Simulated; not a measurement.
**SnSe2: field gradients as cell or settings change**

More tests of how the quadrupolar parameters of SnSe2 respond to changes of cell, atoms or settings. The cell is a COD entry. Planned: ions relaxed at fixed cell; a check of xc_grid with ecutwfc; functional r2SCAN at the relaxed positions; a check of accuracy with ecutrho_ratio.

Computed with an electronic-structure code (DFT, PBE, plane-wave PAW, default files, scalar-relativistic, frozen cores, as far as a step names no other, unless a step's input says otherwise).

## (1) The system as given

Symmetry: P-3m1, No. 164, trigonal system. Conventional cell: a = 3.811 Å, b = 3.811 Å, c = 6.136 Å, α = 90.00°, β = 90.00°, γ = 120.00°. Sn (site symmetry -3m) is surrounded by 6 Se at 2.68 Å. Around Se (site symmetry 3m) lie 3 Sn at 2.68 Å.

As a file:

```cif
data_structure
_symmetry_space_group_name_H-M 'P-3m1'
_symmetry_Int_Tables_number 164
_cell_length_a 3.8110
_cell_length_b 3.8110
_cell_length_c 6.1360
_cell_angle_alpha 90.000
_cell_angle_beta 90.000
_cell_angle_gamma 120.000
_cell_volume 77.18
loop_
_atom_site_label
_atom_site_type_symbol
_atom_site_symmetry_multiplicity
_atom_site_Wyckoff_symbol
_atom_site_fract_x
_atom_site_fract_y
_atom_site_fract_z
_atom_site_occupancy
Sn1 Sn 1 a 0.00000 0.00000 0.00000 1
Se1 Se 2 d 0.33333 0.66667 0.24900 1
```

The earlier run gave: gap on the mesh 0.71 eV, largest force 0.790 eV/Å, pressure 5.5 GPa.

Site by site (atoms counted from 1):

```tsv
site	atoms	first shell	V_zz (10²¹ V/m²)	η	C_Q (MHz)
Sn	1	6 Se at 2.68 Å	0.36	0.00	–
Se	2, 3	3 Sn at 2.68 Å	-9.66	0.00	–
```

C_Q = eQV_zz/h, which is 24.18 MHz for Q = 1 b and V_zz = 10²¹ V/m²; η = (V_xx − V_yy)/V_zz. Nuclear quadrupole moments: year-2017 set (Pyykkö). A dash under C_Q marks elements without a common quadrupolar isotope.

## (2) Ions relaxed at fixed cell

File input.yaml:

```yaml
crystal:
  lattice:
    - [3.811, 0.0, 0.0]
    - [-1.9055, 3.3004228138, 0.0]
    - [0.0, 0.0, 6.136]
  atoms:
    - { symbol: Sn, position: [0.0, 0.0, 0.0] }
    - { symbol: Se, position: [0.3333333333, 0.6666666667, 0.249] }
    - { symbol: Se, position: [0.6666666667, 0.3333333333, 0.751] }
kpoints:
  mp_grid: { grid: [13, 13, 7] }
scf:
  occupations: { method: fermi_dirac, width: 0.02 }
hamiltonian:
  xc: pbe
  pseudopotentials: { kind: paw, frozen_core: stored }
output:
  forces: true
  stress: true
  populations: true
  efg: { quadrupole_moments_barn: { Sn: -0.132 } }
  write_density: true
  write_potential: true
  elf: true
  volumetric_format: npy
relax:
  f_tol: 0.02
  max_steps: 60
```

On the command line:

```console
$ dft run input.yaml --threads 1 --pin off --max-ram 3072MiB --backend cpu --events-out ev --progress --plain --runs-dir out
```

Log:

```text
Warning: output.stress: scf.convergence.dr2_threshold = 1e-7 eV (the SCF's general default) is looser than the 3e-10 eV advised for a printed stress (1e-10 eV for each atom of the cell: 3). What an SCF threshold leaves in a stress goes as its square root, and in the free energy as the threshold itself, and one threshold admits the most on a small cell: of the crystals measured, under no hybrid functional and no lock of the moments, on runs that ended without the residual-converged pass, on stresses that held no estimate of that error, the worst erred by over 100 MPa in a component at 1e-7 eV an atom and by under 5 at 1e-10. Every solve of this run answers to scf.convergence.dr2_threshold, and the tensor of one is reported: a single SCF on the reported geometry and on this run's grids (its basis.xc_grid and basis.ecutrho_ratio typed), with scf.convergence.dr2_threshold at 3e-10 eV or tighter, prints it and tightens no other solve. Else set scf.convergence.dr2_threshold to 3e-10 eV or tighter. The threshold is an SCF's pass mark: one that does not reach it within its budget of iterations ends unconverged, or closes short of it on a stop that the run arms, and scf.convergence.dr2_threshold's page says what that costs each kind of run
Warning: RAYON_NUM_THREADS=1 ignored (pool sized by the plan → 1); use --threads N
Sn: output.efg is read without spin–orbit coupling, which moves field gradients at and beside such atoms by some per cent and up to a factor of two; PAW files take it under magnetization.noncollinear and magnetization.spin_orbit
Engine: dft, x86_64-unknown-linux-gnu
Pseudopotentials: kind: paw
Pseudopotential: Sn, paw, valence charge 14, recommended cutoff 420 eV (normal), Sn.paw
Pseudopotential: Se, paw, valence charge 16, recommended cutoff 420 eV (normal), Se.paw
Functional definition: PBE
  parameter kappa = 0.804
  parameter beta = 0.06672455060314922
  exchange = pbe_x(kappa = kappa, mu = beta*pi^2/3)
  correlation = pbe_c(beta = beta)
Crystal: 3 atoms, lattice volume = 77.178 Å³
Basis set: ecut = 420 eV, 1485 PW (Γ), exchange–correlation on 54×54×90 points (8 copies of the dense FFT grid, shifted against one another)
Bands: 28, of which v1, the nominal top of the filled ones, is band 23 counted from 1 (22 counted from 0)
Symmetry: 12 space group operations
Space group: P-3m1 (ITA 164), of the structure as read, at distance tolerance 4.3e-5 Å
k-points: 126 of 1183
Non-local potential: Sn, projectors of the file, l = 0: 2, l = 1: 2, l = 2: 2, l = 3: 2
Non-local potential: Se, projectors of the file, l = 0: 2, l = 1: 2, l = 2: 3, l = 3: 1
PAW form: soft (Blöchl's): semilocal exchange-correlation on the pseudo side does not see the compensation charge
PAW one-centre angular grid: Sn, 590 points (default); XC on 64 Gauss nodes
PAW one-centre angular grid: Se, 590 points (default); XC on 64 Gauss nodes
Initial density: superposition of atomic densities (neutral atoms: chi_scale 0, normalization atom), corrected by the library's trained network
Initial wavefunctions: pseudopotential atomic-orbital guess
Functional: x = pbe(κ = 0.804, μ = 0.2195149727645171), c = pbe(β = 0.06672455060314922)
SCF iter   1: F=—  HF=-16963.275673 eV  |F-HF|=—  |Δ(HF+E_count)|=         —  Δρ=1.52e-3  dr2=2.60e-3  ethr=1.77e-3  ⟨swp⟩=6.9  Hψ=15982  notcnv=0
preconditioner: auto → Resta (q_TF=auto, 2.503 Å⁻¹)  ε∞=2.8  [insulator: Δε(μ)=0.726 eV  Ē_g=16.242 eV  σ=0.020 eV  W_gap=1.00  n_scr=22 (ndim 8)  ℏωp=21.6 eV  f_vac=0.080  D(μ)=0.00/eV (n_scr^D=0)  ε∞_Penn≈2.8]
SCF iter   2: F=—  HF=-16963.274452 eV  |F-HF|=—  |Δ(HF+E_count)|=   1.22e-3  Δρ=7.10e-4  dr2=2.37e-4  ethr=5.65e-6  ⟨swp⟩=2.6  Hψ=7659  notcnv=0  defer=120
SCF iter   3: F=—  HF=-16963.274546 eV  |F-HF|=—  |Δ(HF+E_count)|=   9.46e-5  Δρ=3.34e-4  dr2=4.38e-5  ethr=5.14e-7  ⟨swp⟩=2.0  Hψ=6305  notcnv=0  defer=120
iter 4 did not close the SCF: its close was put off for the readings that it lacked (scf_convergence_deferred on its scf_iter line)
SCF iter   4: F=-16963.274589 eV  HF=-16963.274584 eV  |F-HF|=4.67e-6  |Δ(HF+E_count)|=   3.80e-5  Δρ=9.89e-5  dr2=4.50e-6  ethr=9.53e-8  ⟨swp⟩=2.0  Hψ=4416  notcnv=0  defer=120
iter 5 did not close the SCF: its close was put off for the readings that it lacked (scf_convergence_deferred on its scf_iter line)
SCF iter   5: F=-16963.274590 eV  HF=-16963.274589 eV  |F-HF|=2.56e-7  |Δ(HF+E_count)|=   5.03e-6  Δρ=1.76e-5  dr2=2.38e-7  ethr=9.78e-9  ⟨swp⟩=2.0  Hψ=4416  notcnv=0  defer=120
SCF iter   6: F=-16963.274590 eV  HF=-16963.274590 eV  |F-HF|=2.24e-8  |Δ(HF+E_count)|=   2.83e-7  Δρ=5.81e-6  dr2=3.33e-8  ethr=5.18e-10  ⟨swp⟩=6.1  Hψ=22151  notcnv=0
SCF 1 converged in 6 iterations: F = -16963.274590 eV  dr2 = 3.33e-8
relax step   1: F+E_penalty+E_count = -16963.27458980 eV  Δ(F+E_penalty+E_count) = +0.000e0 eV  max|allowed force component| = 7.901e-1 eV/Å  Δτ_max = 0.0000 Å  (6 SCF iters, dr2 threshold 1.00e-5 eV, accepted)
Initial density: handed on by an earlier stage of this run
Initial wavefunctions: those handed on with the density
iter 1 solved again at ethr=2.69e-4 eV; its pass at ethr=3.10e-3 eV (dr2=1.24e-1 eV) is discarded
SCF iter   1: F=—  HF=-16963.246055 eV  |F-HF|=—  |Δ(HF+E_count)|=         —  Δρ=1.18e-2  dr2=1.25e-1  ethr=2.69e-4  ⟨swp⟩=1.1  Hψ=15689  notcnv=0  defer=76
preconditioner: auto → Kerker (q_TF=auto, 2.503 Å⁻¹)  [metal: Δε(μ)=0.030 eV  Ē_g=15.781 eV  σ=0.020 eV  W_gap=0.36  n_scr=22 (ndim 8)  ℏωp=21.6 eV  f_vac=0.033  D(μ)=0.30/eV (n_scr^D=0)]
SCF iter   2: F=—  HF=-16963.220033 eV  |F-HF|=—  |Δ(HF+E_count)|=   2.60e-2  Δρ=6.45e-3  dr2=4.25e-2  ethr=2.69e-4  ⟨swp⟩=2.0  Hψ=3949  notcnv=0  defer=76
preconditioner: auto → Resta (q_TF=auto, 2.503 Å⁻¹)  ε∞=2.9  [insulator: Δε(μ)=0.061 eV  Ē_g=15.759 eV  σ=0.020 eV  W_gap=0.65  n_scr=22 (ndim 8)  ℏωp=21.6 eV  f_vac=0.033  D(μ)=0.21/eV (n_scr^D=0)  ε∞_Penn≈2.9]
SCF iter   3: F=—  HF=-16963.209834 eV  |F-HF|=—  |Δ(HF+E_count)|=   1.02e-2  Δρ=1.29e-3  dr2=1.68e-3  ethr=9.24e-5  ⟨swp⟩=2.9  Hψ=6687  notcnv=0  defer=97
SCF iter   4: F=—  HF=-16963.209714 eV  |F-HF|=—  |Δ(HF+E_count)|=   1.20e-4  Δρ=5.75e-4  dr2=2.95e-4  ethr=3.66e-6  ⟨swp⟩=2.0  Hψ=6861  notcnv=0  defer=100
SCF iter   5: F=—  HF=-16963.209736 eV  |F-HF|=—  |Δ(HF+E_count)|=   2.15e-5  Δρ=1.41e-4  dr2=2.54e-5  ethr=8.48e-8  ⟨swp⟩=8.0  Hψ=26310  notcnv=0
SCF iter   6: F=-16963.209751 eV  HF=-16963.209751 eV  |F-HF|=5.61e-7  |Δ(HF+E_count)|=   1.50e-5  Δρ=3.64e-5  dr2=9.46e-7  ethr=5.52e-8  ⟨swp⟩=10.0  Hψ=29278  notcnv=0
SCF 2 converged in 6 iterations: F = -16963.209751 eV  dr2 = 9.46e-7
relax step   2: F+E_penalty+E_count = -16963.20975112 eV  Δ(F+E_penalty+E_count) = +6.484e-2 eV  max|allowed force component| = 9.915e-1 eV/Å  Δτ_max = 0.1950 Å  (6 SCF iters, dr2 threshold 3.90e-5 eV, rejected (line search))
SCF iter   1: F=—  HF=-16963.339623 eV  |F-HF|=—  |Δ(HF+E_count)|=         —  Δρ=6.09e-3  dr2=3.24e-2  ethr=7.53e-4  ⟨swp⟩=4.0  Hψ=8976  notcnv=0  defer=105
preconditioner: auto → Resta (q_TF=auto, 2.503 Å⁻¹)  ε∞=2.8  [insulator: Δε(μ)=0.502 eV  Ē_g=16.002 eV  σ=0.020 eV  W_gap=1.00  n_scr=22 (ndim 8)  ℏωp=21.6 eV  f_vac=0.051  D(μ)=0.00/eV (n_scr^D=0)  ε∞_Penn≈2.8]
SCF iter   2: F=—  HF=-16963.332727 eV  |F-HF|=—  |Δ(HF+E_count)|=   6.90e-3  Δρ=2.82e-3  dr2=5.66e-3  ethr=7.05e-5  ⟨swp⟩=2.0  Hψ=5334  notcnv=0  defer=117
SCF iter   3: F=—  HF=-16963.331618 eV  |F-HF|=—  |Δ(HF+E_count)|=   1.11e-3  Δρ=1.08e-3  dr2=9.19e-4  ethr=1.23e-5  ⟨swp⟩=2.4  Hψ=5283  notcnv=0  defer=117
SCF iter   4: F=—  HF=-16963.331580 eV  |F-HF|=—  |Δ(HF+E_count)|=   3.79e-5  Δρ=2.32e-4  dr2=3.99e-5  ethr=2.00e-6  ⟨swp⟩=3.0  Hψ=6192  notcnv=0  defer=117
SCF iter   5: F=—  HF=-16963.331589 eV  |F-HF|=—  |Δ(HF+E_count)|=   8.47e-6  Δρ=8.02e-5  dr2=5.53e-6  ethr=8.68e-8  ⟨swp⟩=2.0  Hψ=6309  notcnv=0  defer=117
SCF iter   6: F=—  HF=-16963.331590 eV  |F-HF|=—  |Δ(HF+E_count)|=   1.29e-6  Δρ=2.34e-5  dr2=4.12e-7  ethr=1.20e-8  ⟨swp⟩=2.0  Hψ=6309  notcnv=0  defer=117
SCF iter   7: F=-16963.331591 eV  HF=-16963.331591 eV  |F-HF|=2.67e-8  |Δ(HF+E_count)|=   5.84e-7  Δρ=7.23e-6  dr2=3.82e-8  ethr=2.17e-10  ⟨swp⟩=8.7  Hψ=24363  notcnv=0
SCF 3 converged in 7 iterations: F = -16963.331591 eV  dr2 = 3.82e-8
  Residual-converged pass: ⟨swp⟩=1.0  Hψ=4035  notcnv=0  max |occ|·‖R‖ = 7.1e-9 eV (tolerance 1.0e-8 eV)  dr2=3.82e-8  dr2_onsite=1.23e-8  max |Δocc| = 1.8e-14
relax step   3: F+E_penalty+E_count = -16963.33159064 eV  Δ(F+E_penalty+E_count) = -5.700e-2 eV  max|allowed force component| = 1.491e-1 eV/Å  Δτ_max = 0.0922 Å  (7 SCF iters, accepted)
SCF iter   1: F=—  HF=-16963.334106 eV  |F-HF|=—  |Δ(HF+E_count)|=         —  Δρ=8.84e-4  dr2=6.46e-4  ethr=1.36e-5  ⟨swp⟩=3.1  Hψ=7614  notcnv=0  defer=117
preconditioner: auto → Resta (q_TF=auto, 2.503 Å⁻¹)  ε∞=2.8  [insulator: Δε(μ)=0.532 eV  Ē_g=16.053 eV  σ=0.020 eV  W_gap=1.00  n_scr=22 (ndim 8)  ℏωp=21.6 eV  f_vac=0.055  D(μ)=0.00/eV (n_scr^D=0)  ε∞_Penn≈2.8]
SCF iter   2: F=—  HF=-16963.333938 eV  |F-HF|=—  |Δ(HF+E_count)|=   1.68e-4  Δρ=4.02e-4  dr2=1.09e-4  ethr=1.40e-6  ⟨swp⟩=2.0  Hψ=5224  notcnv=0  defer=119
SCF iter   3: F=—  HF=-16963.333916 eV  |F-HF|=—  |Δ(HF+E_count)|=   2.25e-5  Δρ=1.10e-4  dr2=1.15e-5  ethr=2.36e-7  ⟨swp⟩=2.0  Hψ=4431  notcnv=0  defer=119
SCF iter   4: F=-16963.333917 eV  HF=-16963.333916 eV  |F-HF|=1.23e-7  |Δ(HF+E_count)|=   5.25e-7  Δρ=3.51e-5  dr2=9.33e-7  ethr=3.02e-9  ⟨swp⟩=7.6  Hψ=25483  notcnv=0
SCF 4 converged in 4 iterations: F = -16963.333917 eV  dr2 = 9.33e-7
relax step   4: F+E_penalty+E_count = -16963.33391662 eV  Δ(F+E_penalty+E_count) = -2.326e-3 eV  max|allowed force component| = 1.287e-2 eV/Å  Δτ_max = 0.0143 Å  (4 SCF iters, dr2 threshold 1.39e-6 eV, accepted)
iter 1 solved again at ethr=2.03e-9 eV; its pass at ethr=3.10e-3 eV (dr2=9.34e-7 eV) is discarded
SCF iter   1: F=—  HF=-16963.333919 eV  |F-HF|=—  |Δ(HF+E_count)|=         —  Δρ=3.51e-5  dr2=9.34e-7  ethr=2.03e-9  ⟨swp⟩=1.0  Hψ=10082  notcnv=0  defer=119
preconditioner: auto → Resta (q_TF=auto, 2.503 Å⁻¹)  ε∞=2.8  [insulator: Δε(μ)=0.526 eV  Ē_g=16.054 eV  σ=0.020 eV  W_gap=1.00  n_scr=22 (ndim 8)  ℏωp=21.6 eV  f_vac=0.054  D(μ)=0.00/eV (n_scr^D=0)  ε∞_Penn≈2.8]
SCF iter   2: F=—  HF=-16963.333917 eV  |F-HF|=—  |Δ(HF+E_count)|=   2.53e-6  Δρ=2.12e-5  dr2=3.87e-7  ethr=2.03e-9  ⟨swp⟩=2.1  Hψ=6328  notcnv=0  defer=119
SCF iter   3: F=-16963.333917 eV  HF=-16963.333917 eV  |F-HF|=9.83e-9  |Δ(HF+E_count)|=   1.74e-7  Δρ=7.44e-6  dr2=6.15e-8  ethr=2.17e-10  ⟨swp⟩=6.3  Hψ=20712  notcnv=0
SCF 5 converged in 3 iterations: F = -16963.333917 eV  dr2 = 6.15e-8
relax step   5: F+E_penalty+E_count = -16963.33391679 eV  Δ(F+E_penalty+E_count) = -1.682e-7 eV  max|allowed force component| = 1.310e-2 eV/Å  Δτ_max = 0.0000 Å  (3 SCF iters, accepted)
NSCF: frozen V_eff on 126 k-points
the band table was solved once a step of the walk had ended and its energy, with any forces and stress, was formed, with the checks that follow a solve (17855 applications of the Hamiltonian). They found nothing against the state; the energy, forces and stress were not computed again (output.eigenvalues in the input reference)
SCF converged after 3 iterations
Free energy (F): -16963.333917 eV
Harris-Foulkes:  -16963.333917 eV  (|F-HF|=9.83e-9)
Internal energy: -16963.333917 eV  (E = F + TS)
E sigma→0 (E₀):  -16963.333917 eV
Entropy (-TS):   -0.000000 eV (-0.000 meV/atom)
Fermi energy:    8.465154 eV
--- Per-component energies (eV) ---
  E_band       = -856.074989
  E_kinetic    = 424.622568
  E_local      = -5930.411282  (includes V_loc(G=0)·N_el)
  E_nonlocal   = -1222.349594
  E_hartree    = 3044.056034
  E_xc         = -589.777186
  E_vxc        = -291.249050  (∫ρ·V_xc dr)
  E_paw        = -7963.669329  (= ΣΔE_a)
  E_vpaw       = 75.200575  (= ΣTr[D̂ρ^β])
  E_aug_tail   = -0.001210  (compensation charges beyond the density's cutoff)
  E_ewald      = -4725.803916
  E_smearing   = -0.000000  (= −TS)
  E_closure    = 0.000000  (closes the sum)
  Σ components = -16963.333917   (vs F -16963.333917, Δ=0.00e0)
--- Forces (eV/Å), atoms counted from 1 ---
  atom   1  Sn     0.00000000    -0.00000000     0.00000000
  atom   2  Se    -0.00000000     0.00000000    -0.01310442
  atom   3  Se     0.00000000    -0.00000000     0.01310442
  max |Σ_I F_I| component: 4.63e-18 eV/Å
--- Stress (GPa, compression-positive) ---
        2.968748      -0.000000      -0.000000
        0.000000       2.968748       0.000000
       -0.000000       0.000000       1.942031
  P = ⅓ Tr σ = 2.6265 GPa (26.265 kbar)
--- PAW observables at the nuclei: V_zz in 10²¹ V/m², potentials from the cell's mean, atoms counted from 1 ---
  atom   1  Sn V_zz =    +0.032959   η = 0.0000   by run symmetry: allowed   C_q = -0.1052 MHz
            electrostatic potential = -8170.647899 V   contact ρ = none
  atom   2  Se V_zz =    -4.485366   η = 0.0000   by run symmetry: allowed
            electrostatic potential = -4711.118768 V   contact ρ = none
  atom   3  Se V_zz =    -4.485366   η = 0.0000   by run symmetry: allowed
            electrostatic potential = -4711.118768 V   contact ρ = none
--- Band table (eV; the first three rows and the last of 126) ---
  k-point 0: bands = ["-38.6837", "-38.6837", "-38.6836", "-38.6836", "-38.6675", "-38.6675", "-38.6669", "-38.6669", "-38.6606", "-38.6604", "-13.0975", "-13.0975", "-13.0599", "-13.0486", "-13.0486", "-5.6555", "-4.0170", "1.7971", "7.6419", "7.6419", "7.8460", "7.8460", "8.0200", "9.1138", "11.3135", "12.8435", "12.8435", "16.2191"]
  k-point 1: bands = ["-38.6837", "-38.6837", "-38.6836", "-38.6836", "-38.6675", "-38.6675", "-38.6669", "-38.6669", "-38.6606", "-38.6604", "-13.0975", "-13.0975", "-13.0599", "-13.0486", "-13.0486", "-5.6188", "-4.0936", "1.9557", "7.4367", "7.6005", "7.6005", "7.9013", "7.9013", "9.6030", "11.3105", "12.7801", "12.7801", "16.2370"]
  k-point 2: bands = ["-38.6837", "-38.6837", "-38.6836", "-38.6836", "-38.6674", "-38.6674", "-38.6670", "-38.6670", "-38.6605", "-38.6604", "-13.0975", "-13.0975", "-13.0598", "-13.0486", "-13.0486", "-5.5233", "-4.2746", "2.3541", "6.5618", "7.5415", "7.5415", "7.9924", "7.9924", "10.2417", "11.2826", "12.6437", "12.6437", "16.0431"]
  k-point 125: bands = ["-38.6834", "-38.6833", "-38.6832", "-38.6832", "-38.6674", "-38.6673", "-38.6673", "-38.6672", "-38.6601", "-38.6601", "-13.1168", "-13.1030", "-13.0546", "-13.0475", "-13.0285", "-3.7124", "-3.6021", "0.9975", "3.9629", "4.0853", "4.6207", "7.5941", "7.7601", "10.3139", "12.4408", "12.6878", "14.0787", "16.3041"]
--- Relaxed structure (5 steps of the walk, 4 accepted, 0 SCFs on fresh bases) ---
  F+E_penalty+E_count = -16963.33391679 eV   max|allowed force component| = 1.310e-2 eV/Å
  atoms:
    - { symbol: Sn, position: [6.483781870235988e-36, 1.2967563740471976e-35, 0.0] }
    - { symbol: Se, position: [0.3333333333333333, 0.6666666666666666, 0.2617028905840057] }
    - { symbol: Se, position: [0.6666666666666666, 0.3333333333333333, 0.7382971094159944] }
--- Löwdin populations: 3 sites ---
  site symbol       q [e]
     0     Sn     13.3749
     1     Se     16.2509
     2     Se     16.2509
  spilling = 0.002678 (of n_electrons = 46.000000)
```

It took 35 s on 1 thread of Intel Xeon 6975P-C (Granite Rapids), shared host; peak memory 0.61 GiB.

The steps of the relaxation:

```csv
step,energy change (eV),largest force component (eV/Å)
1,0.0000,0.790
2 (rejected),0.0648,0.991
3,-0.0570,0.149
4,-0.0593,0.013
5,-0.0593,0.013
```

Atom 2 and its like (Se) moved farthest, 0.078 Å; the mean move was 0.052 Å.

The run ends with gap on the mesh 0.53 eV, largest force 0.013 eV/Å, pressure 2.6 GPa.

Against step 1 (V_zz in 10²¹ V/m²):

```csv
site,atoms,"V_zz, step 1","V_zz, step 2","η, step 1","η, step 2"
Sn,1,0.36,0.033,0.00,0.00
Se,"2, 3",-9.66,-4.49,0.00,0.00
```

Site by site (atoms counted from 1):

| site | atoms | first shell | V_zz (10²¹ V/m²) | η | C_Q (MHz) |
| --- | --- | --- | --- | --- | --- |
| Sn | 1 | 6 Se at 2.72 Å | 0.033 | 0.00 | – |
| Se | 2, 3 | 3 Sn at 2.72 Å | -4.49 | 0.00 | – |

Direction of the V_zz axis (Cartesian unit vector):

```csv
site,atom,x,y,z
Sn,1,0.00,0.00,1.00
Se,2,0.00,0.00,1.00
```

The sizes of the gradients above 0.15 moved by 91 % at Sn (0.36 to 0.033). With rigid cores the core electrons don't respond to the crystal's field.

Density in a lattice plane of the grid's cell (edges 3.81 and 6.14 Å, at 0.000 of the third edge), which holds Sn.

Ten even steps from ' ' (0.01 e/Å³) to '@' (16.78 e/Å³):
```
**==..                  ..==
....                      ..
                            
                            
                            
                            
                            
                            
                            
                            
                            
                            
                            
                            
                            
                            
                            
....                      ..
**==..                  ..==
@@**::                  ::**
```
Columns run along the first of these edges and rows up along the second, over one cell in 14 and 20 even steps from the bottom left corner. Atoms in the plane (fractional): Sn at (0.00, 0.00).

ELF in the same plane.

Values, 12 rows by 8 columns:
```
0.08 0.20 0.27 0.34 0.30 0.34 0.27 0.20
0.26 0.26 0.41 0.59 0.61 0.59 0.41 0.26
0.15 0.20 0.45 0.67 0.70 0.67 0.45 0.20
0.03 0.08 0.36 0.66 0.72 0.66 0.36 0.08
0.01 0.03 0.14 0.34 0.43 0.34 0.14 0.03
0.01 0.01 0.03 0.06 0.07 0.06 0.03 0.01
0.01 0.03 0.14 0.34 0.43 0.34 0.14 0.03
0.03 0.08 0.36 0.66 0.72 0.66 0.36 0.08
0.15 0.20 0.45 0.67 0.70 0.67 0.45 0.20
0.26 0.26 0.41 0.59 0.61 0.59 0.41 0.26
0.08 0.20 0.27 0.34 0.30 0.34 0.27 0.20
0.00 0.06 0.28 0.21 0.12 0.21 0.28 0.06
```
Columns run along the first of these edges and rows up along the second, over one cell in 8 and 12 even steps from the bottom left corner. Atoms in the plane (fractional): Sn at (0.00, 0.00).

Both are smooth fields of the valence electrons: close to the nuclei they are not physical.

Maxima of ELF outside the ion cores: 0.86 beside Se, off the lines to its neighbours, 1.0 Å from Se; 0.80 on the Se–Sn line, 0.9 Å from Se.

(Part 1 of 2 ends here.)
